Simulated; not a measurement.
# WH+ (quintet): wave-function methods side by side at distance W1–H2 = 3.065 Å, def2-TZVPP

Aim: climb from Hartree-Fock through coupled cluster and multireference methods for WH+ (quintet) at one geometry and basis, and see what each rung misses.

Computed with an electronic-structure code, Gaussian basis. Level: def2-TZVPP, core rule «outside noble gas», up to 4 orbitals frozen.

To be run: UHF; CCSD(T) on ROHF; CCSD(T) on UHF; CCSDT(Q) on ROHF; CCSDT(Q) on UHF; CASSCF and MRCISD+Q, 6 electrons in 6 orbitals; CASSCF and NEVPT2, 6 electrons in 6 orbitals; Full CI.

15 further runs of the same task are left out: 12 for a known fault of the program, 3 that didn't finish. Runs told in other sessions of the task aren't counted.

### 1 The system

The geometry derives from a PBE0/def2-TZVP stationary point (not a proven minimum). One bond is set to the value named and the two fragments are kept rigid. No spin-orbit coupling is included. Elements past krypton take def2 core potentials.

2 atoms, charge 1, spin multiplicity 5.

Atoms are counted from 1 here; the program's logs count them from 0.

No contacts short enough for the rule that draws bonds.

Geometry (Å):

```xyz
2
HW
W     0.0000    0.0000    0.0000
H     0.0000    0.0000    3.0650
```

In the tables R marks a restricted open-shell determinant and U an unrestricted one; 'pair' is the active space of 6 electrons in 6 orbitals; energies count from the table's Hartree-Fock row.

### 2 UHF

Contents of in.yaml:

```yaml
crystal:
  periodic: [false, false, false]
  atoms:
    - {symbol: W, position_ang: [0.000000, 0.000000, 0.000000]}
    - {symbol: H, position_ang: [0.000000, 0.000000, 3.065000]}
basis:
  gaussian: {orbitals: def2-TZVPP}
total_charge: 1
magnetization: {spin_polarized: true, initial_magnetization: 4}
hamiltonian: {xc: hf}
output: {orbitals: {seedname: orbitals}}
```

Run with:

```sh
> dft run in.yaml --threads 1 --pin off --events-out ev --progress --plain --max-ram 2880MiB --backend cpu
```

Standard output:

```text
Functional definition: HF
  name "HF"
  cite "Fock, Z. Phys. 61, 126 (1930) doi:10.1007/BF01340294"
  parent pbe
  exchange = exact_x
  correlation = 0
581 factors; their error is unknown
mean field evaluation 1: about -1807.9887 eV, gradient 1.0e1 eV
mean field evaluation 2: about -1809.0715 eV, gradient 5.4e0 eV
mean field evaluation 4: about -1809.5768 eV, gradient 1.8e0 eV
mean field evaluation 8: about -1809.5622 eV, gradient 1.3e0 eV
mean field evaluation 16: about -1810.6115 eV, gradient 7.9e-2 eV
mean field evaluation 32: about -1810.6489 eV, gradient 6.1e-1 eV
mean field evaluation 64: about -1810.9397 eV, gradient 1.6e-5 eV
mean field evaluation 96: about -1683.7283 eV, gradient 4.8e1 eV
mean field evaluation 128: about -1812.4671 eV, gradient 7.7e-2 eV
mean field evaluation 160: about -1811.9022 eV, gradient 1.4e-1 eV
mean field evaluation 192: about -1810.5410 eV, gradient 6.2e-5 eV
mean field evaluation 224: about -1810.4923 eV, gradient 5.3e0 eV
mean field evaluation 256: about -1810.7194 eV, gradient 8.6e-4 eV
mean field evaluation 288: about -1810.3649 eV, gradient 2.2e-1 eV
mean field evaluation 320: about -1811.9451 eV, gradient 1.9e-1 eV
mean field evaluation 352: about -1812.3751 eV, gradient 5.5e0 eV
mean field evaluation 384: about -1812.4619 eV, gradient 4.2e-1 eV
mean field evaluation 416: about -1810.2059 eV, gradient 2.9e0 eV
mean field evaluation 448: about -1809.2345 eV, gradient 1.3e0 eV
mean field evaluation 480: about -1809.6039 eV, gradient 7.9e-4 eV
mean field evaluation 512: about -1811.6288 eV, gradient 6.6e0 eV
mean field -1812.46919641 eV, -66.6070144322 hartree, gradient 1.3e-6 eV, S^2 6.962188; 19 other end points of the search recorded, 0 dependent functions left out
reference -1812.46919641 eV, -66.6070144322 hartree; 9, 5 occupied and 61, 65 virtual orbitals, 581 factors
Total energy: -1812.46919641 eV, -66.6070144322 hartree
```

Run time: 6.5 s. Hardware: 1 thread of AMD EPYC 7R13, shared host.

From the report: ⟨S²⟩ of the determinant 6.962 (pure quintet: 6.00). The determinant of HF (⟨S²⟩ 6.96) is far from a pure spin state, so its energy mixes those of several spin states; that is harmless only where they are near-degenerate.

### 3 CCSD(T) on ROHF

Contents of in.yaml:

```yaml
crystal:
  periodic: [false, false, false]
  atoms:
    - {symbol: W, position_ang: [0.000000, 0.000000, 0.000000]}
    - {symbol: H, position_ang: [0.000000, 0.000000, 3.065000]}
basis:
  gaussian: {orbitals: def2-TZVPP}
total_charge: 1
magnetization: {spin_polarized: false, initial_magnetization: 4}
correlation: {method: ccsd_t, electrons: outside_noble_gas}
output: {forces: true}
```

Same command.

Standard output, cut to the lines that bear on the results:

```text
Functional definition: HF
  name "HF"
  cite "Fock, Z. Phys. 61, 126 (1930) doi:10.1007/BF01340294"
  parent pbe
[...]
432 factors; integrals over basis functions are off by at most 1.6e-3 eV
[...]
mean field -1809.80001092 eV, -66.5089236748 hartree, gradient 1.7e-6 eV, S^2 6.000000; 33 other end points of the search recorded, 0 dependent functions left out
[...]
determinant -1809.80001092 eV, -66.5089236748 hartree, with singles and doubles -1812.22264006 eV, -66.5979536537 hartree
determinant -1809.76263515 eV, -66.5075501405 hartree, with singles and doubles -1814.07391083 eV, -66.6659865996 hartree
determinant -1809.75103197 eV, -66.5071237316 hartree, with singles and doubles -1813.92173080 eV, -66.6603940867 hartree
determinant -1809.75103197 eV, -66.5071237316 hartree, with singles and doubles -1813.92173492 eV, -66.6603942381 hartree
[...]
unrestricted determinant -1812.46921863 eV, -66.6070152488 hartree, S^2 6.9622
4 core orbitals not correlated: weight in the atoms' cores, before any rotation towards them, 1.000 or more for the frozen orbitals, at most 0.000 for the correlated occupied ones
reference -1809.75103197 eV, -66.5071237316 hartree; 5, 1 occupied and 61, 65 virtual orbitals, 432 factors
second order -2.56645355 eV of doubles, -0.06630519 eV of singles
cycle   1  -4.11551392 eV  change    1.1e-6 eV  update   5.4e-6
[...]
cycle  21  -4.11551590 eV  change   4.0e-10 eV  update   2.2e-9
perturbative correction -0.09830343 eV, -0.0036125844 hartree
WARN: these amplitudes may be one of several solutions (largest doubles amplitude 0.20, level shift 0.87 eV)
[...]
Total energy: -1813.96485130 eV, -66.6619787358 hartree
Atom 0 at     0.000000     0.000000     0.000000 Å, force    -0.000000    -0.000000     0.631595 eV/Å
Atom 1 at     0.000000     0.000000     3.065000 Å, force     0.000000     0.000000    -0.631595 eV/Å
Dipole moment:    -0.000000    -0.000000    -0.003306 e Å
```

Run time: 55 s. Hardware: 1 thread of AMD EPYC 7R13, shared host; peak memory 0.48 GiB.

From the report: correlation -4.2138 eV; T1 0.231; largest double amplitude 0.20. The report flags that the cluster equations may have other roots.

### 4 CCSD(T) on UHF

Changes to in.yaml since step 3:

```diff
@@ -8,3 +8,3 @@
 total_charge: 1
-magnetization: {spin_polarized: false, initial_magnetization: 4}
+magnetization: {spin_polarized: true, initial_magnetization: 4}
 correlation: {method: ccsd_t, electrons: outside_noble_gas}
```

Same command.

Standard output, cut to the lines that bear on the results:

```text
Functional definition: HF
  name "HF"
  cite "Fock, Z. Phys. 61, 126 (1930) doi:10.1007/BF01340294"
  parent pbe
[...]
432 factors; integrals over basis functions are off by at most 1.6e-3 eV
[...]
mean field -1812.46921863 eV, -66.6070152488 hartree, gradient 4.6e-10 eV, S^2 6.962187; 31 other end points of the search recorded, 0 dependent functions left out
determinant -1812.46921863 eV, -66.6070152488 hartree, with singles and doubles -1814.04268091 eV, -66.6648389211 hartree
determinant -1812.46588166 eV, -66.6068926175 hartree, with singles and doubles -1814.05125488 eV, -66.6651540088 hartree
determinant -1812.44980237 eV, -66.6063017146 hartree, with singles and doubles -1814.02837806 eV, -66.6643133013 hartree
determinant -1811.94435510 eV, -66.5877268699 hartree, with singles and doubles -1813.63543072 eV, -66.6498727529 hartree
[...]
determinant -1809.60389404 eV, -66.5017165125 hartree, with singles and doubles -1813.94468031 eV, -66.6612374656 hartree
4 core orbitals not correlated: weight in the atoms' cores, before any rotation towards them, 0.999 or more for the frozen orbitals, at most 0.000 for the correlated occupied ones
reference -1812.46588166 eV, -66.6068926175 hartree; 5, 1 occupied and 61, 65 virtual orbitals, 432 factors
second order -1.35868811 eV of doubles, -0.00000000 eV of singles
cycle   1  -1.59624476 eV  change   -4.4e-7 eV  update   4.3e-6
[...]
cycle   6  -1.59624249 eV  change    5.1e-7 eV  update   5.6e-7
perturbative correction -0.03678908 eV, -0.0013519739 hartree
[...]
Total energy: -1814.09891323 eV, -66.6669054208 hartree
Atom 0 at     0.000000     0.000000     0.000000 Å, force    -0.000000     0.000000     0.548906 eV/Å
Atom 1 at     0.000000     0.000000     3.065000 Å, force     0.000000    -0.000000    -0.548906 eV/Å
Dipole moment:    -0.000000     0.000000     0.009027 e Å
```

Run time: 34 s. Hardware: 1 thread of AMD EPYC 7R13, shared host; peak memory 0.38 GiB.

From the report: ⟨S²⟩ of the determinant 6.943 (pure quintet: 6.00); correlation -1.6330 eV; T1 0.020; largest double amplitude 0.06. The determinant of CCSD(T) (⟨S²⟩ 6.94) is far from a pure spin state, so its energy mixes those of several spin states; high orders of coupled cluster remove much of that, low ones don't.

### 5 CCSDT(Q) on ROHF

Contents of in.yaml:

```yaml
crystal:
  periodic: [false, false, false]
  atoms:
    - {symbol: W, position_ang: [0.000000, 0.000000, 0.000000]}
    - {symbol: H, position_ang: [0.000000, 0.000000, 3.065000]}
basis:
  gaussian: {orbitals: def2-TZVPP}
total_charge: 1
magnetization: {spin_polarized: false, initial_magnetization: 4}
correlation: {method: ccsdt_q, electrons: outside_noble_gas}
```

Run with:

```sh
> dft run in.yaml --threads 2 --pin off --events-out ev --progress --plain --max-ram 34560MiB --backend cuda --devices 0, --max-vram 37GiB
```

Standard output, cut to the lines that bear on the results:

```text
Functional definition: HF
  name "HF"
  cite "Fock, Z. Phys. 61, 126 (1930) doi:10.1007/BF01340294"
  parent pbe
[...]
770 factors; integrals over basis functions are off by at most 1.4e-7 eV
[...]
mean field -1809.80003572 eV, -66.5089245863 hartree, gradient 2.0e-6 eV, S^2 6.000000; 33 other end points of the search recorded, 0 dependent functions left out
[...]
determinant -1809.80003572 eV, -66.5089245863 hartree, with singles and doubles -1812.22264904 eV, -66.5979539838 hartree
determinant -1809.76263078 eV, -66.5075499801 hartree, with singles and doubles -1814.07393810 eV, -66.6659876018 hartree
determinant -1809.75102500 eV, -66.5071234753 hartree, with singles and doubles -1813.92169032 eV, -66.6603925990 hartree
determinant -1809.75102500 eV, -66.5071234753 hartree, with singles and doubles -1813.92167401 eV, -66.6603919996 hartree
[...]
determinant -1809.15875724 eV, -66.4853580366 hartree, with singles and doubles -1813.48378540 eV, -66.6442998901 hartree
determinant -1809.15875724 eV, -66.4853580366 hartree, with singles and doubles -1813.87421123 eV, -66.6586477746 hartree
unrestricted determinant -1812.46922604 eV, -66.6070155213 hartree, S^2 6.9622
4 core orbitals not correlated: weight in the atoms' cores, before any rotation towards them, 1.000 or more for the frozen orbitals, at most 0.000 for the correlated occupied ones
reference -1809.75102500 eV, -66.5071234753 hartree; 5, 1 occupied and 61, 65 virtual orbitals, 770 factors
second order -2.56650335 eV of doubles, -0.06630545 eV of singles
cycle   1  -4.11552573 eV  change    1.5e-6 eV  update   3.5e-2
[...]
cycle  45  -4.23908055 eV  change    1.7e-7 eV  update   2.3e-7
perturbative correction -0.00545636 eV, -0.0002005176 hartree
WARN: these amplitudes may be one of several solutions (largest doubles amplitude 0.34, level shift 0.87 eV)
Total energy: -1813.99556191 eV, -66.6631073299 hartree
```

Run time: 14 s. Hardware: 1 × H100 (card shared with other runs) with 2 threads of AMD EPYC 7R13, shared host; peak host memory 0.91 GiB.

From the report: correlation -4.2445 eV; T1 0.179; largest double amplitude 0.34. The report flags that the cluster equations may have other roots.

(Continued in part 2 of 2.)
